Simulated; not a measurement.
# A point defect in Si: Li interstitial, part 4 of 4

A defect calculation: Li interstitial in Si, supercell of 32 sites, in the charges +1, 0.

DFT LDA, scalar-relativistic, plane waves, PAW. The steps go on from the part before.

## (13) The output, continued: Li interstitial, charge +1, atoms relaxed at the host's cell

The log, continued:

```text
  atom  25  Si    -0.00027686    -0.00067044    -0.00054869
  atom  26  Si     0.00048538    -0.00079147     0.00058379
  atom  27  Si    -0.00009372    -0.00070347    -0.00000988
  atom  28  Si    -0.00086432     0.00128003    -0.00042276
  atom  29  Si    -0.00035800     0.00012909     0.00090279
  atom  30  Si     0.00006929    -0.00014990    -0.00022168
  atom  31  Si     0.00131173     0.00171660    -0.00057962
  atom  32  Si    -0.00055314    -0.00119292    -0.00002017
  atom  33  Li     0.00118764     0.00041730    -0.00154584
  max |Σ_I F_I| component: 4.00e-6 eV/Å
--- Charged-cell corrections in eV (Makov–Payne, q = +1.000 e, ε = 13.264) ---
  F (periodic)     = -19685.279539  (uncorrected; the corrections below are reported, never added to it)
  E_corr1          = +0.182847  (monopole, q²α_M/2εL)
  F Makov-Payne    = -19685.096693  (F + E_corr1; no measured alignment; for a localised charge, not one spread in a band: unchecked)
  no potential alignment in this run, which stands beside a crystal: run the host's input off dft write-host-input, and read the two finished runs by dft place-levels (neither reads a slab, a wire or a sheet, whose cell leaves a vacuum)
--- Band table (eV; the first three rows and the last of 14) ---
  k-point 0: bands = ["-39.1269", "-5.7504", "-3.7677", "-3.7676", "-3.7676", "-3.6956", "-3.6955", "-3.6955", "-3.6909", "-3.6532", "-3.6530", "-3.6227", "-3.6225", "-3.6224", "-1.5922", "-1.5795", "-1.5793", "-1.5793", "-1.5293", "-1.5292", "0.7267", "0.7268", "0.7269", "0.7531", "0.7831", "0.7832", "0.7833", "0.8204", "0.8204", "0.8317", "0.8317", "0.8318", "2.4080", "2.4305", "2.4306", "2.4307", "2.4703", "2.4704", "2.4706", "2.4957", "2.4957", "2.5034", "2.5035", "2.5036", "3.3284", "3.3285", "3.3285", "3.4641", "3.4641", "3.4642", "4.8665", "4.8666", "4.8667", "4.9561", "4.9562", "4.9861", "4.9861", "4.9862", "5.0193", "5.0264", "5.0265", "5.0267", "6.3176", "6.3176", "6.3177", "6.8638", "6.8638", "6.8638", "6.9049", "6.9051", "6.9753", "8.4055", "8.4056", "8.4058", "8.6746", "8.6747", "8.6748", "8.6926", "8.6927", "8.7261", "8.7268", "8.7269", "8.7270", "8.8527", "8.8528", "8.8528", "9.6610", "10.8825", "10.8827", "10.8830", "11.0078", "11.0078", "11.0955", "11.0956", "11.0956", "11.1234", "11.1235", "11.1236"]
[... 3 lines left out ...]
--- Relaxed structure (4 steps of the walk, 4 accepted, 0 SCFs on fresh bases) ---
  F+E_penalty+E_count = -19685.27953929 eV   max|allowed force component| = 3.762e-3 eV/Å
  atoms:
    - { symbol: Si, position: [0.24958930218349235, 0.7493769637598908, 0.7481258112839035] }
    - { symbol: Si, position: [0.00025726394965908117, 0.7417024600112153, -0.0009000303148255506] }
    - { symbol: Si, position: [0.4998739891680807, 0.499989490334258, 0.7497814216715789] }
    - { symbol: Si, position: [0.2513355550857424, 0.5007209326405405, -0.0009228770093631516] }
    - { symbol: Si, position: [0.0002196133909144471, 0.5007550168500999, 0.2501667086983501] }
    - { symbol: Si, position: [0.7492214865714466, 0.7493888689779158, 0.248472962447764] }
    - { symbol: Si, position: [0.4998824991053075, 0.7510398398694107, 0.49871692191134936] }
    - { symbol: Si, position: [0.00024468404228500384, 0.00039221360063979027, 0.7404761994605811] }
    - { symbol: Si, position: [0.7492061756278605, 0.24971229020588703, 0.7481216431284031] }
    - { symbol: Si, position: [0.5006087911222545, 0.25143807009555486, -0.0008860644697527842] }
    - { symbol: Si, position: [0.2589085540858, 0.2590960101919496, 0.25782719881335026] }
    - { symbol: Si, position: [0.00023864329146749963, 0.25142999234842933, 0.49946257406908134] }
    - { symbol: Si, position: [0.7509802771054698, 0.49997540250350736, 0.4987386002993024] }
    - { symbol: Si, position: [0.7415987825578008, 0.00032628161517950227, -0.0009267613495260729] }
    - { symbol: Si, position: [0.5006017777408063, 0.0003847262244305316, 0.2501694058296326] }
    - { symbol: Si, position: [0.2513222857293388, 0.0003200748702206352, 0.49946988169989415] }
    - { symbol: Si, position: [0.25025416283063173, 0.7503263035601957, 0.4991357880508493] }
    - { symbol: Si, position: [0.0002371579859504736, 0.749425570445881, 0.7481386964093898] }
    - { symbol: Si, position: [0.5067536721905543, 0.5068267094438865, 0.5055638220024372] }
    - { symbol: Si, position: [0.250239343746627, 0.500392517559959, 0.749080327847463] }
    - { symbol: Si, position: [0.0003258603536428206, 0.4939666945631189, -0.0008551324548561889] }
    - { symbol: Si, position: [0.7492931224500535, 0.7493868636817821, -0.0008855647852074568] }
    - { symbol: Si, position: [0.5002216417896933, 0.7503713544617948, 0.2490814927109723] }
    - { symbol: Si, position: [0.0003256907142533405, 0.0004244126986757135, 0.4927343680424391] }
    - { symbol: Si, position: [0.7502471780348647, 0.2503422013409076, 0.4991516293028023] }
    - { symbol: Si, position: [0.5002194183758188, 0.2503509359934828, 0.7490976393313638] }
    - { symbol: Si, position: [0.25121072611168443, 0.2513291133905501, -0.0008554174284381476] }
    - { symbol: Si, position: [0.000224895688291965, 0.2513524333124343, 0.25006045315853886] }
    - { symbol: Si, position: [0.7502261250894547, 0.5004085748422852, 0.24910241202503777] }
    - { symbol: Si, position: [0.7492732001704855, 0.00036441714955303333, 0.7481325869967954] }
    - { symbol: Si, position: [0.4938893533403032, 0.00041835355704430977, -0.0008545335309873281] }
    - { symbol: Si, position: [0.25119510061965156, 0.0003915942669758884, 0.25008202848785765] }
    - { symbol: Li, position: [0.00033745305031141094, 0.0003702499323433328, -0.0008405563361814062] }
```

It took 3.1 min on 4 threads of Intel Xeon at 2.50GHz (Skylake/Cascade Lake), shared host; peak memory 1.8 GiB.

The steps of the relaxation:

```csv
step,energy from step 1 (eV/cell),largest force component (eV/Å)
1,0.0000,0.7866
2,-0.0857,0.2157
3,-0.0924,0.0037
4,-0.0924,0.0038
```

Step 1 is the start. Step 4 solves the same geometry again.

The atom that moved most is Si11, by 0.06 Å.

The maps below use the cell's axes, with the origin moved to put the defect at the centre.

Density in a lattice plane of the grid's cell (edges 9.36 and 9.36 Å, at 0.490 of the third edge), which holds Si and Li.

Ten even steps from '0' (0.02 e/Å³) to '9' (6.86 e/Å³):
```
000000000000000000000000
000000000000000000000000
000000000000000000000000
000000000000000000000000
000000000000000000000000
000000000000000000000000
000000000000000000000000
000000000000000000000000
000000000001410000000000
000000000006910000000000
000000000001000000000000
000000000000000000000000
000000000000000000000000
000000000000000000000000
000000000000000000000000
000000000000000000000000
000000000000000000000000
000000000000000000000000
000000000000000000000000
000000000000000000000000
```
Columns run along the first of these edges and rows up along the second, over one cell in 24 and 20 even steps from the bottom left corner. Atoms in the plane (fractional): Si at (0.49, 0.25), Si at (0.23, 0.51), Si at (0.99, 0.76), Si at (0.74, 0.01), Si at (0.49, 0.00), Si at (0.24, 0.26), Si at (0.98, 0.51), Si at (0.74, 0.76), Li at (0.49, 0.51).

ELF in the same plane.

Ten even steps from '0' (0.02) to '9' (0.97):
```
011100003553279864676200
344310013565455579996322
456520002332112489976775
235410000000001465338984
324300000000002432359982
786200011100013653379854
996323344310014665455579
976775456520001332112589
348983236403830000001564
369973235209940000002433
379855776202101100013653
455689997421344310013665
112589977766566420002332
001464338984235410000000
002432359973424310000000
003653378864676300011100
003565455679996322344310
001332112589976665456520
000000001465348984235410
000000002432459983424300
```
Columns run along the first of these edges and rows up along the second, over one cell in 24 and 20 even steps from the bottom left corner. Atoms in the plane (fractional): Si at (0.49, 0.25), Si at (0.23, 0.51), Si at (0.99, 0.76), Si at (0.74, 0.01), Si at (0.49, 0.00), Si at (0.24, 0.26), Si at (0.98, 0.51), Si at (0.74, 0.76), Li at (0.49, 0.51).

Both are smooth fields of the valence electrons: close to the nuclei they are not physical.

Maxima of ELF outside the ion cores: 0.96 on the Si–Si line, 1.2 Å from Si.

## (14) Putting the energies together

| charge | E(defect cell) - E(host) (eV) | image and alignment correction (eV) | over the neutral state, Fermi level at the valence top (eV) | formation energy (eV) | moment over the host's (μB) | largest move (Å) | neighbours |
| --- | --- | --- | --- | --- | --- | --- | --- |
| +1 | -208.537 | 0.272 | -0.428 | -0.41 | 0.00 | 0.08 | 4 Si at 2.42 Å, 6 Si at 2.71 Å |
| 0 | -201.617 | 0.000 | 0.000 | 0.02 | 0.00 | 0.08 | 4 Si at 2.42 Å, 6 Si at 2.71 Å |

Atoms are taken from and returned to the elements' standard states: Li -201.640 eV an atom at this level. Charged cells are corrected for image charges with the static dielectric tensor and aligned with the host's potential at far atoms (dft place-levels); the valence top of the host lies at 6.219 eV on the runs' scale, and no band-filling term is added.

```
Fermi level (eV)  charge +1  charge 0
            0.00      -0.41      0.02
            0.11      -0.29      0.02
            0.22      -0.18      0.02
            0.33      -0.07      0.02
            0.44       0.04      0.02
```

## (15) Summary of results

What follows sums up all 4 parts. Changes of volume or cell count from the first structure of part 1.

| quantity | value |
| --- | --- |
| relaxed cell (conventional) | a = 5.402 Å, b = 5.402 Å, c = 5.402 Å, α = 90.00°, β = 90.00°, γ = 90.00° |
| space group (0.01 Å) | Fd-3m (No. 227) |
| volume | 19.70 Å³/atom |
| host gap | 0.44 eV |
| formation energy, neutral | 0.02 eV |
| moment, neutral | 0.00 μB |
| nearest atoms after relaxation, one image of each, neutral | 4 Si at 2.42 Å, 6 Si at 2.71 Å |
| level (+1/0) above the valence top | 0.43 eV |
| step 5, run with occupations.method tetrahedron_uncorrected, width left out (against step 4) | 0.0 meV/atom |

In words: The cell shrank by 2.3 % in volume on relaxing. Forming the neutral defect takes 0.02 eV with the elements as reservoirs. The neutral defect adds no moment in this cell, where a carrier can spread over band states. Among the charges computed the stable one is +1 at the valence top, changing to 0 at 0.43 eV, in a gap of 0.44 eV. Levels are placed in the host's Kohn-Sham gap, which is usually too small at this level and squeezes them. With 32 host sites the defect feels its images, so energies are good to tenths of an eV at best. Other minima may exist. Where the defect's electrons or holes spill into a band, band filling in so small a cell adds more. Starting moments were lost in some runs.
